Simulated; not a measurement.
# Cl on a Rh(111) slab cut from the Fm-3m phase: a probe moved over the surface at fixed height

Aim: map the energy of Cl on a Rh(111) slab cut from the Fm-3m phase (12 atoms of substrate and one adsorbate in a 2 × 2 cell) over two coordinates, and find its wells, ridges and stiffness.

Method: DFT PBE+D3(BJ), scalar-relativistic, plane waves, PAW.

2 further runs of the same task are left out: 2 set aside as unsound or not needed.

### 1 The starting structure

Symmetry: Fm-3m, No. 225, cubic system. Conventional cell: a = 3.794 Å, b = 3.794 Å, c = 3.794 Å, α = 90.00°, β = 90.00°, γ = 90.00°. Around Rh (site symmetry m-3m) lie 12 Rh at 2.68 Å.

Structure file:

```
Rh
1.0
     0.00000    1.89682    1.89682
     1.89682    0.00000    1.89682
     1.89682    1.89682    0.00000
Rh
1
Cartesian
  0.0000 0.0000 0.0000
```

This cell was relaxed beforehand with the same method: volume 13.65 Å³/atom, gap on the mesh none (metal).

### 2 The grid

Atoms count from 1 in the order of the input.

Cl is moved over the surface cell at a fixed height above a rigid substrate; the origin of the map has the adsorbate above Rh9; the height is held at 2.80 Å.

First coordinate, position of Cl13 along the first surface vector, from above Rh9: 6 values from 0.000 to 0.833, periodic. Second coordinate, position of Cl13 along the second surface vector, from above Rh9: 6 values from 0.000 to 0.833, periodic.

Nothing else is relaxed. Points are written as (first, second).

The two vectors of the plane (Å): (2.683, 0.000, 0.000); (-1.341, 2.323, 0.000).

Below, 8 of the grid's runs; all are launched alike.

### 3 Grid point (0/6, 0/6) of the map's two axes

The cell repeats along c, and a dipole correction in the vacuum removes the field between the copies.

input.yaml reads:

```yaml
crystal:
  lattice:
    - [5.3650160462, 0.0, 0.0]
    - [-2.6825080231, 4.6462401878, 0.0]
    - [0.0, 0.0, 21.6939918225]
  atoms:
    - { symbol: Rh, position: [0.3333333333, 0.1666666667, 0.1843828482] }
    - { symbol: Rh, position: [0.3333333333, 0.6666666667, 0.1843828482] }
    - { symbol: Rh, position: [0.8333333333, 0.1666666667, 0.1843828482] }
    - { symbol: Rh, position: [0.8333333333, 0.6666666667, 0.1843828482] }
    - { symbol: Rh, position: [0.1666666667, 0.3333333333, 0.2833554855] }
    - { symbol: Rh, position: [0.1666666667, 0.8333333333, 0.2833554855] }
    - { symbol: Rh, position: [0.6666666667, 0.3333333333, 0.2833554855] }
    - { symbol: Rh, position: [0.6666666667, 0.8333333333, 0.2833554855] }
    - { symbol: Rh, position: [0.0, 0.0, 0.3823174587] }
    - { symbol: Rh, position: [0.0, 0.5, 0.3823174587] }
    - { symbol: Rh, position: [0.5, 0.0, 0.3823174587] }
    - { symbol: Rh, position: [0.5, 0.5, 0.3823174587] }
    - { symbol: Cl, position: [0.0, 0.0, 0.5113854524] }
basis:
  ecutwfc: 420
kpoints:
  mp_grid: { grid: [6, 6, 1] }
hamiltonian:
  xc: pbe
  pseudopotentials: { kind: paw, paw: { folder: soft_1 } }
  dispersion: d3bj
scf:
  occupations: { method: gaussian, width: 0.1 }
output:
  forces: true
  eigenvalues: true
efield:
  axis: 3
  dipole_correction: true
  ramp_width: 0.04
```

Run with:

```
$ dft run input.yaml --threads 2 --pin off --max-ram 6144MiB --backend cpu --events-out ev --progress --plain --runs-dir out
```

The log of the run, shortened:

```text
Warning: RAYON_NUM_THREADS=2 ignored (pool sized by the plan → 2); use --threads N
[...]
Pseudopotentials: kind: paw
Pseudopotential: Rh, paw, valence charge 17, recommended cutoff 420 eV (normal), <dir>
Pseudopotential: Cl, paw, valence charge 7, recommended cutoff 420 eV (normal), <dir>
Functional definition: PBE
[...]
Crystal: 13 atoms, lattice volume = 540.769 Å³
Basis set: ecut = 420 eV, 10531 PW (Γ), exchange–correlation on 72×72×300 points (8 copies of the dense FFT grid, shifted against one another)
Bands: 127, of which v1, the nominal top of the filled ones, is band 106 counted from 1 (105 counted from 0)
Symmetry: 6 space group operations
Space group: P3m1 (ITA 156), of the structure as read, at distance tolerance 8.1e-5 Å
k-points: 7 of 36 (time reversal used)
[...]
SCF iter   1: F=—  HF=-77920.495275 eV  |F-HF|=—  |Δ(HF+E_count)|=         —  Δρ=5.94e-2  dr2=2.18e1  ethr=3.10e-3  p=0.000 e·Å  D=1.51e-5 V/Å  ΔV_dip=-0.00 eV  dr2_dipole=1.64e0  V_vac-E_F(+/−)=5.77/5.77 eV  ⟨swp⟩=8.4  Hψ=3882  notcnv=0  defer=7
[...]
SCF iter  13: F=-77914.513469 eV  HF=-77914.513469 eV  |F-HF|=9.69e-9  |Δ(HF+E_count)|=   4.91e-8  Δρ=1.51e-6  dr2=3.62e-8  ethr=4.74e-11  p=-0.319 e·Å  D=-1.07e-1 V/Å  ΔV_dip=2.32 eV  dr2_dipole=1.19e-8  V_vac-E_F(+/−)=7.34/5.02 eV  ⟨swp⟩=5.9  Hψ=3460  notcnv=0
WARN: efield: at this solve's end the planar-averaged density reaches 5.82e-5 e/Å³ inside the ramp window [0.7818, 0.9140] (bound 1e-5 e/Å³), and -5.78e-5 e/Å³ on another of its planes; by the running means of the window's planes the mean density over a ramp is at most 1.02e-5 e/Å³, which [...]
SCF converged after 13 iterations
Free energy (F): -77914.513469 eV
[...]
E sigma→0 (E₀):  -77914.464389 eV
Entropy (-TS):   -0.098160 eV (-7.551 meV/atom)
Fermi energy:    2.898945 eV
Dipole field:    D = -0.106754 V/Å  (p = -0.319032 e·Å, saw-weighted, corrected)
Work function:   Φ+ = 7.3351 eV   Φ− = 5.0191 eV
Levels:          The Fermi level and band energies are counted from a zero that moves with the ramp; work functions are not
[...]
--- Forces (eV/Å), atoms counted from 1 ---
  atom   1  Rh    -0.03072382    -0.01773840     0.00827268
  atom   2  Rh    -0.00000000     0.00000000    -0.10939943
  atom   3  Rh     0.03072382    -0.01773840     0.00827268
  atom   4  Rh    -0.00000000     0.03547681     0.00827268
  atom   5  Rh     0.00000000    -0.05467804     0.16497613
  atom   6  Rh    -0.04735257     0.02733902     0.16497613
  atom   7  Rh    -0.00000000    -0.00000000    -0.04979599
  atom   8  Rh     0.04735257     0.02733902     0.16497613
[...]
--- Band table (eV; the first three rows and the last of 7) ---
[...]
```

Wall time 18 s (2 threads of Intel Xeon 6975P-C (Granite Rapids), shared host); peak memory 1.1 GiB.

Read from this run: work function 7.34 eV (top face), 5.02 eV (bottom face); dipole along +c -0.319 e·Å per cell.

### 4 Point (0/6, 2/6) of the map's two axes

input.yaml: that of step 3 with these lines changed.

```diff
@@ -18,3 +18,3 @@
     - { symbol: Rh, position: [0.5, 0.5, 0.3823174587] }
-    - { symbol: Cl, position: [0.0, 0.0, 0.5113854524] }
+    - { symbol: Cl, position: [0.0, 0.1666666667, 0.5113854524] }
 basis:
```

Run with:

```
$ dft run input.yaml --threads 2 --pin off --max-ram 6144MiB --backend cpu --events-out ev --progress --plain --runs-dir out
```

The log of the run, shortened:

```text
[...]
SCF converged after 12 iterations
Free energy (F): -77914.446791 eV
[...]
E sigma→0 (E₀):  -77914.398356 eV
Entropy (-TS):   -0.096870 eV (-7.452 meV/atom)
Fermi energy:    2.925598 eV
Dipole field:    D = -0.105384 V/Å  (p = -0.314937 e·Å, saw-weighted, corrected)
Work function:   Φ+ = 7.2886 eV   Φ− = 5.0024 eV
Levels:          The Fermi level and band energies are counted from a zero that moves with the ramp; work functions are not
[...]
--- Forces (eV/Å), atoms counted from 1 ---
  atom   1  Rh    -0.00852856    -0.02345754    -0.00201086
  atom   2  Rh     0.00689964    -0.01183279    -0.06588915
  atom   3  Rh     0.00444898    -0.01355108    -0.00597806
  atom   4  Rh     0.01526869     0.02699947     0.01927876
  atom   5  Rh     0.00495085    -0.02030005     0.01529609
  atom   6  Rh    -0.07517313    -0.00414957     0.37738605
  atom   7  Rh    -0.01139996     0.04242808    -0.01670209
  atom   8  Rh     0.05706533    -0.00929097     0.09744323
[...]
--- Band table (eV; the first three rows and the last of 20) ---
[...]
```

Run time: 35 s. Hardware: 2 threads of Intel Xeon 6975P-C (Granite Rapids), shared host; peak memory 1.6 GiB.

From the log: work function 7.29 eV (top face), 5.00 eV (bottom face); dipole along +c -0.315 e·Å per cell.

### 5 Changing settings: xc_grid 4

input.yaml: that of step 4 with these lines changed.

```diff
@@ -21,2 +21,3 @@
   ecutwfc: 420
+  xc_grid: 4
 kpoints:
```

Run with:

```
$ dft run input.yaml --threads 2 --pin off --max-ram 6144MiB --backend cpu --events-out ev --progress --plain --runs-dir out
```

The log of the run, shortened:

```text
Warning: RAYON_NUM_THREADS=2 ignored (pool sized by the plan → 2); use --threads N
[...]
Pseudopotentials: kind: paw
Pseudopotential: Rh, paw, valence charge 17, recommended cutoff 420 eV (normal), <dir>
Pseudopotential: Cl, paw, valence charge 7, recommended cutoff 420 eV (normal), <dir>
Functional definition: PBE
[...]
Crystal: 13 atoms, lattice volume = 540.769 Å³
Basis set: ecut = 420 eV, 10531 PW (Γ), exchange–correlation on 144×144×600 points (64 copies of the dense FFT grid, shifted against one another)
Bands: 127, of which v1, the nominal top of the filled ones, is band 106 counted from 1 (105 counted from 0)
Symmetry: 1 space group operations
Space group: P1 (ITA 1), of the structure as read, at distance tolerance 8.1e-5 Å
k-points: 20 of 36 (time reversal used)
[...]
SCF iter   1: F=—  HF=-77920.407388 eV  |F-HF|=—  |Δ(HF+E_count)|=         —  Δρ=5.94e-2  dr2=2.19e1  ethr=3.10e-3  p=0.000 e·Å  D=1.51e-5 V/Å  ΔV_dip=-0.00 eV  dr2_dipole=1.68e0  V_vac-E_F(+/−)=5.77/5.77 eV  ⟨swp⟩=8.4  Hψ=11138  notcnv=0  defer=35
[...]
WARN: efield: at this solve's end the planar-averaged density reaches 5.83e-5 e/Å³ inside the ramp window [0.7818, 0.9140] (bound 1e-5 e/Å³), and -5.78e-5 e/Å³ on another of its planes; by the running means of the window's planes the mean density over a ramp is at most 1.02e-5 e/Å³, which [...]
SCF converged after 12 iterations
Free energy (F): -77914.446796 eV
[...]
E sigma→0 (E₀):  -77914.398361 eV
Entropy (-TS):   -0.096870 eV (-7.452 meV/atom)
Fermi energy:    2.925598 eV
Dipole field:    D = -0.105383 V/Å  (p = -0.314936 e·Å, saw-weighted, corrected)
Work function:   Φ+ = 7.2886 eV   Φ− = 5.0024 eV
Levels:          The Fermi level and band energies are counted from a zero that moves with the ramp; work functions are not
[...]
--- Forces (eV/Å), atoms counted from 1 ---
  atom   1  Rh    -0.00852850    -0.02345755    -0.00201032
  atom   2  Rh     0.00689965    -0.01183278    -0.06588867
  atom   3  Rh     0.00444895    -0.01355110    -0.00597753
  atom   4  Rh     0.01526869     0.02699944     0.01927920
  atom   5  Rh     0.00495088    -0.02030005     0.01529608
  atom   6  Rh    -0.07517314    -0.00414957     0.37738603
  atom   7  Rh    -0.01139996     0.04242808    -0.01670213
  atom   8  Rh     0.05706536    -0.00929100     0.09744324
[...]
--- Band table (eV; the first three rows and the last of 20) ---
[...]
```

Run time: 38 s. Hardware: 2 threads of Intel Xeon 6975P-C (Granite Rapids), shared host; peak memory 1.9 GiB.

```csv
run,ending,energy change,gap (eV),force (eV/Å),cycles,time
step 4,converged,0,0.00,2.11,12,35 s
variant,converged,0.0 meV/atom,0.00,2.11,12,38 s
```

Changing the numerical grids leaves the energy as it was (0.0 meV/atom).

### 6 The run at (2/6, 4/6) of the map's two axes

input.yaml: that of step 4 with these lines changed.

```diff
@@ -18,3 +18,3 @@
     - { symbol: Rh, position: [0.5, 0.5, 0.3823174587] }
-    - { symbol: Cl, position: [0.0, 0.1666666667, 0.5113854524] }
+    - { symbol: Cl, position: [0.1666666667, 0.3333333333, 0.5113854524] }
 basis:
```

Run with:

```
$ dft run input.yaml --threads 2 --pin off --max-ram 6144MiB --backend cpu --events-out ev --progress --plain --runs-dir out
```

The log of the run, shortened:

```text
Warning: RAYON_NUM_THREADS=2 ignored (pool sized by the plan → 2); use --threads N
[...]
Pseudopotentials: kind: paw
Pseudopotential: Rh, paw, valence charge 17, recommended cutoff 420 eV (normal), <dir>
Pseudopotential: Cl, paw, valence charge 7, recommended cutoff 420 eV (normal), <dir>
Functional definition: PBE
[...]
Crystal: 13 atoms, lattice volume = 540.769 Å³
Basis set: ecut = 420 eV, 10531 PW (Γ), exchange–correlation on 72×72×300 points (8 copies of the dense FFT grid, shifted against one another)
Bands: 127, of which v1, the nominal top of the filled ones, is band 106 counted from 1 (105 counted from 0)
Symmetry: 6 space group operations
Space group: P3m1 (ITA 156), of the structure as read, at distance tolerance 8.1e-5 Å
k-points: 7 of 36 (time reversal used)
[...]
SCF iter   1: F=—  HF=-77920.352104 eV  |F-HF|=—  |Δ(HF+E_count)|=         —  Δρ=5.93e-2  dr2=2.19e1  ethr=3.10e-3  p=0.000 e·Å  D=1.51e-5 V/Å  ΔV_dip=-0.00 eV  dr2_dipole=1.75e0  V_vac-E_F(+/−)=5.77/5.77 eV  ⟨swp⟩=8.6  Hψ=3951  notcnv=0  defer=9
[...]
WARN: efield: at this solve's end the planar-averaged density reaches 5.83e-5 e/Å³ inside the ramp window [0.7818, 0.9140] (bound 1e-5 e/Å³), and -5.78e-5 e/Å³ on another of its planes; by the running means of the window's planes the mean density over a ramp is at most 1.02e-5 e/Å³, which [...]
SCF converged after 12 iterations
Free energy (F): -77914.403480 eV
[...]
E sigma→0 (E₀):  -77914.354069 eV
Entropy (-TS):   -0.098820 eV (-7.602 meV/atom)
Fermi energy:    2.936212 eV
Dipole field:    D = -0.104991 V/Å  (p = -0.313764 e·Å, saw-weighted, corrected)
Work function:   Φ+ = 7.2730 eV   Φ− = 4.9952 eV
Levels:          The Fermi level and band energies are counted from a zero that moves with the ramp; work functions are not
[...]
--- Forces (eV/Å), atoms counted from 1 ---
  atom   1  Rh     0.00573789    -0.00331277    -0.02178713
  atom   2  Rh    -0.00000000     0.00662555    -0.02178713
  atom   3  Rh    -0.00573789    -0.00331277    -0.02178713
  atom   4  Rh     0.00000000     0.00000000     0.03075750
  atom   5  Rh    -0.00000000     0.00000000    -0.02824432
  atom   6  Rh    -0.07460415    -0.04307273     0.15952685
  atom   7  Rh     0.00000000     0.08614546     0.15952685
  atom   8  Rh     0.07460415    -0.04307273     0.15952685
[...]
--- Band table (eV; the first three rows and the last of 7) ---
[...]
```

Run time: 12 s. Hardware: 2 threads of Intel Xeon 6975P-C (Granite Rapids), shared host; peak memory 1.2 GiB.

This gives work function 7.27 eV (top face), 5.00 eV (bottom face); dipole along +c -0.314 e·Å per cell.

### 7 The run at (0/6, 1/6) of the map's two axes

input.yaml: that of step 6 with these lines changed.

```diff
@@ -18,3 +18,3 @@
     - { symbol: Rh, position: [0.5, 0.5, 0.3823174587] }
-    - { symbol: Cl, position: [0.1666666667, 0.3333333333, 0.5113854524] }
+    - { symbol: Cl, position: [0.0, 0.0833333333, 0.5113854524] }
 basis:
```

Run with:

```
$ dft run input.yaml --threads 2 --pin off --max-ram 6144MiB --backend cpu --events-out ev --progress --plain --runs-dir out
```

The log of the run, shortened:

```text
[...]
SCF converged after 12 iterations
Free energy (F): -77914.491597 eV
[...]
E sigma→0 (E₀):  -77914.442879 eV
Entropy (-TS):   -0.097436 eV (-7.495 meV/atom)
Fermi energy:    2.908188 eV
Dipole field:    D = -0.106373 V/Å  (p = -0.317893 e·Å, saw-weighted, corrected)
Work function:   Φ+ = 7.3200 eV   Φ− = 5.0123 eV
Levels:          The Fermi level and band energies are counted from a zero that moves with the ramp; work functions are not
[...]
--- Forces (eV/Å), atoms counted from 1 ---
  atom   1  Rh    -0.01979156    -0.02701338     0.00731459
  atom   2  Rh     0.00891304    -0.01365934    -0.09693673
  atom   3  Rh     0.01900310    -0.01893741     0.00234341
  atom   4  Rh     0.00754938     0.03534274     0.01306970
  atom   5  Rh     0.00566836    -0.03873444     0.07845522
  atom   6  Rh    -0.06482227     0.02006578     0.27099633
  atom   7  Rh    -0.01049255     0.02307309    -0.04285784
  atom   8  Rh     0.05576125     0.01027580     0.14668608
[...]
--- Band table (eV; the first three rows and the last of 20) ---
[...]
```

Wall time 34 s (2 threads of Intel Xeon 6975P-C (Granite Rapids), shared host); peak memory 1.6 GiB.

Read from this run: work function 7.32 eV (top face), 5.01 eV (bottom face); dipole along +c -0.318 e·Å per cell.

### 8 Grid point (0/6, 3/6) of the map's two axes

input.yaml: that of step 7 with these lines changed.

```diff
@@ -18,3 +18,3 @@
     - { symbol: Rh, position: [0.5, 0.5, 0.3823174587] }
-    - { symbol: Cl, position: [0.0, 0.0833333333, 0.5113854524] }
+    - { symbol: Cl, position: [0.0, 0.25, 0.5113854524] }
 basis:
@@ -32,2 +32,6 @@
   eigenvalues: true
+  write_density: true
+  write_potential: true
+  elf: true
+  volumetric_format: npy
 efield:
```

Run with:

```
$ dft run input.yaml --threads 2 --pin off --max-ram 6144MiB --backend cpu --events-out ev --progress --plain --runs-dir out
```

The log of the run, shortened:

```text
Warning: RAYON_NUM_THREADS=2 ignored (pool sized by the plan → 2); use --threads N
[...]
Pseudopotentials: kind: paw
Pseudopotential: Rh, paw, valence charge 17, recommended cutoff 420 eV (normal), <dir>
Pseudopotential: Cl, paw, valence charge 7, recommended cutoff 420 eV (normal), <dir>
Functional definition: PBE
[...]
Crystal: 13 atoms, lattice volume = 540.769 Å³
Basis set: ecut = 420 eV, 10531 PW (Γ), exchange–correlation on 72×72×300 points (8 copies of the dense FFT grid, shifted against one another)
Bands: 127, of which v1, the nominal top of the filled ones, is band 106 counted from 1 (105 counted from 0)
Symmetry: 2 space group operations
Space group: Cm (ITA 8), of the structure as read, at distance tolerance 8.1e-5 Å
k-points: 13 of 36 (time reversal used)
[...]
SCF iter   1: F=—  HF=-77920.377053 eV  |F-HF|=—  |Δ(HF+E_count)|=         —  Δρ=5.94e-2  dr2=2.19e1  ethr=3.10e-3  p=0.000 e·Å  D=1.51e-5 V/Å  ΔV_dip=-0.00 eV  dr2_dipole=1.71e0  V_vac-E_F(+/−)=5.76/5.77 eV  ⟨swp⟩=8.4  Hψ=7261  notcnv=0  defer=22
[...]
WARN: efield: at this solve's end the planar-averaged density reaches 5.83e-5 e/Å³ inside the ramp window [0.7818, 0.9140] (bound 1e-5 e/Å³), and -5.78e-5 e/Å³ on another of its planes; by the running means of the window's planes the mean density over a ramp is at most 1.02e-5 e/Å³, which [...]
WARN: The output density's exchange-correlation potential varies sharply where the density is thin. Do not read a vacuum level from v_tot or v_xc, or from such a field of the output density. On a cell that repeats whose density bears no net charge and no dipole along the vacuum's axis use [...]
SCF converged after 12 iterations
Free energy (F): -77914.423894 eV
[...]
E sigma→0 (E₀):  -77914.375433 eV
Entropy (-TS):   -0.096923 eV (-7.456 meV/atom)
Fermi energy:    2.934341 eV
Dipole field:    D = -0.104815 V/Å  (p = -0.313237 e·Å, saw-weighted, corrected)
Work function:   Φ+ = 7.2723 eV   Φ− = 4.9984 eV
Levels:          The Fermi level and band energies are counted from a zero that moves with the ramp; work functions are not
[...]
--- Forces (eV/Å), atoms counted from 1 ---
  atom   1  Rh    -0.00438075    -0.00645884    -0.02877760
  atom   2  Rh    -0.00778389    -0.00056442    -0.02877760
  atom   3  Rh    -0.00591372    -0.00341429    -0.01013877
  atom   4  Rh     0.02378228     0.01373071     0.02241611
  atom   5  Rh    -0.00242303    -0.00139894    -0.00905729
  atom   6  Rh    -0.06639923    -0.03833561     0.42547632
  atom   7  Rh     0.00083624     0.05377977     0.03443908
  atom   8  Rh     0.04699277    -0.02616568     0.03443908
[...]
--- Band table (eV; the first three rows and the last of 13) ---
[...]
```

Run time: 31 s. Hardware: 2 threads of Intel Xeon 6975P-C (Granite Rapids), shared host; peak memory 1.4 GiB.

From the log: work function 7.27 eV (top face), 5.00 eV (bottom face); dipole along +c -0.313 e·Å per cell.

The maps below are laid out on this run's own conventional cell (a, b, c = 9.292, 5.365, 21.694 Å).

Density in a lattice plane of the grid's cell (edges 9.29 and 21.69 Å, at 0.250 of the third edge), which holds Rh and Cl.

Values in e/Å³, 12 rows by 6 columns:
```
0.00 0.00 0.00 0.00 0.00 0.00
0.00 0.00 0.00 0.00 0.00 0.00
0.00 0.00 0.00 0.00 0.00 0.00
0.00 0.00 0.00 0.00 0.00 0.00
0.05 0.00 0.00 0.00 0.00 0.00
1.06 0.06 0.00 0.00 0.00 0.06
0.19 0.48 0.47 0.19 0.49 0.46
0.30 0.42 0.31 0.30 0.42 0.31
0.57 0.59 0.28 0.57 0.58 0.28
1.27 0.32 1.42 1.27 0.32 1.41
0.01 0.01 0.01 0.01 0.01 0.01
0.00 0.00 0.00 0.00 0.00 0.00
```
Columns run along the first of these edges and rows up along the second, over one cell in 6 and 12 even steps from the bottom left corner. Atoms in the plane (fractional): Rh at (0.92, 0.18), Rh at (0.42, 0.18), Rh at (0.08, 0.28), Rh at (0.58, 0.28), Rh at (0.75, 0.38), Rh at (0.25, 0.38), Cl at (0.00, 0.51).

ELF in the same plane.

Ten even steps from '0' (0.00) to '9' (0.86):
```
0000000000
0000000000
0000000000
0000000000
0000000000
0000000000
0000000000
1100000001
9820000028
4910000029
4100111001
2277333772
2244222442
4822248222
2522325223
4322843228
3332533325
1111011110
0000000000
0000000000
```
Columns run along the first of these edges and rows up along the second, over one cell in 10 and 20 even steps from the bottom left corner. Atoms in the plane (fractional): Rh at (0.92, 0.18), Rh at (0.42, 0.18), Rh at (0.08, 0.28), Rh at (0.58, 0.28), Rh at (0.75, 0.38), Rh at (0.25, 0.38), Cl at (0.00, 0.51).

Both are smooth fields of the valence electrons: close to the nuclei they are not physical.

Maxima of ELF outside the ion cores: 0.89 beside Cl, off the lines to its neighbours, 0.8 Å from Cl.

### 9 Point (1/6, 2/6) of the map's two axes

input.yaml: that of step 8 with these lines changed.

```diff
@@ -18,3 +18,3 @@
     - { symbol: Rh, position: [0.5, 0.5, 0.3823174587] }
-    - { symbol: Cl, position: [0.0, 0.25, 0.5113854524] }
+    - { symbol: Cl, position: [0.0833333333, 0.1666666667, 0.5113854524] }
 basis:
@@ -32,6 +32,2 @@
   eigenvalues: true
-  write_density: true
-  write_potential: true
-  elf: true
-  volumetric_format: npy
 efield:
```

Run with:

```
$ dft run input.yaml --threads 2 --pin off --max-ram 6144MiB --backend cpu --events-out ev --progress --plain --runs-dir out
```

The log of the run, shortened:

```text
[...]
SCF converged after 12 iterations
Free energy (F): -77914.455786 eV
[...]
E sigma→0 (E₀):  -77914.407170 eV
Entropy (-TS):   -0.097233 eV (-7.479 meV/atom)
Fermi energy:    2.920347 eV
Dipole field:    D = -0.105847 V/Å  (p = -0.316323 e·Å, saw-weighted, corrected)
Work function:   Φ+ = 7.3000 eV   Φ− = 5.0037 eV
Levels:          The Fermi level and band energies are counted from a zero that moves with the ramp; work functions are not
[...]
--- Forces (eV/Å), atoms counted from 1 ---
  atom   1  Rh    -0.00697745    -0.02208348    -0.00039626
  atom   2  Rh     0.00000000    -0.01558115    -0.07700396
  atom   3  Rh     0.00697745    -0.02208348    -0.00039626
  atom   4  Rh     0.00000000     0.02976860     0.02006579
  atom   5  Rh     0.00000000    -0.02415000     0.02124785
  atom   6  Rh    -0.07528151    -0.00550610     0.22343613
  atom   7  Rh     0.00000000     0.04834848    -0.01404666
  atom   8  Rh     0.07528151    -0.00550610     0.22343613
[...]
--- Band table (eV; the first three rows and the last of 13) ---
[...]
```

It took 23 s on 2 threads of Intel Xeon 6975P-C (Granite Rapids), shared host; peak memory 1.3 GiB.

From the log: work function 7.30 eV (top face), 5.00 eV (bottom face); dipole along +c -0.316 e·Å per cell.

[end of part 1 of 2]
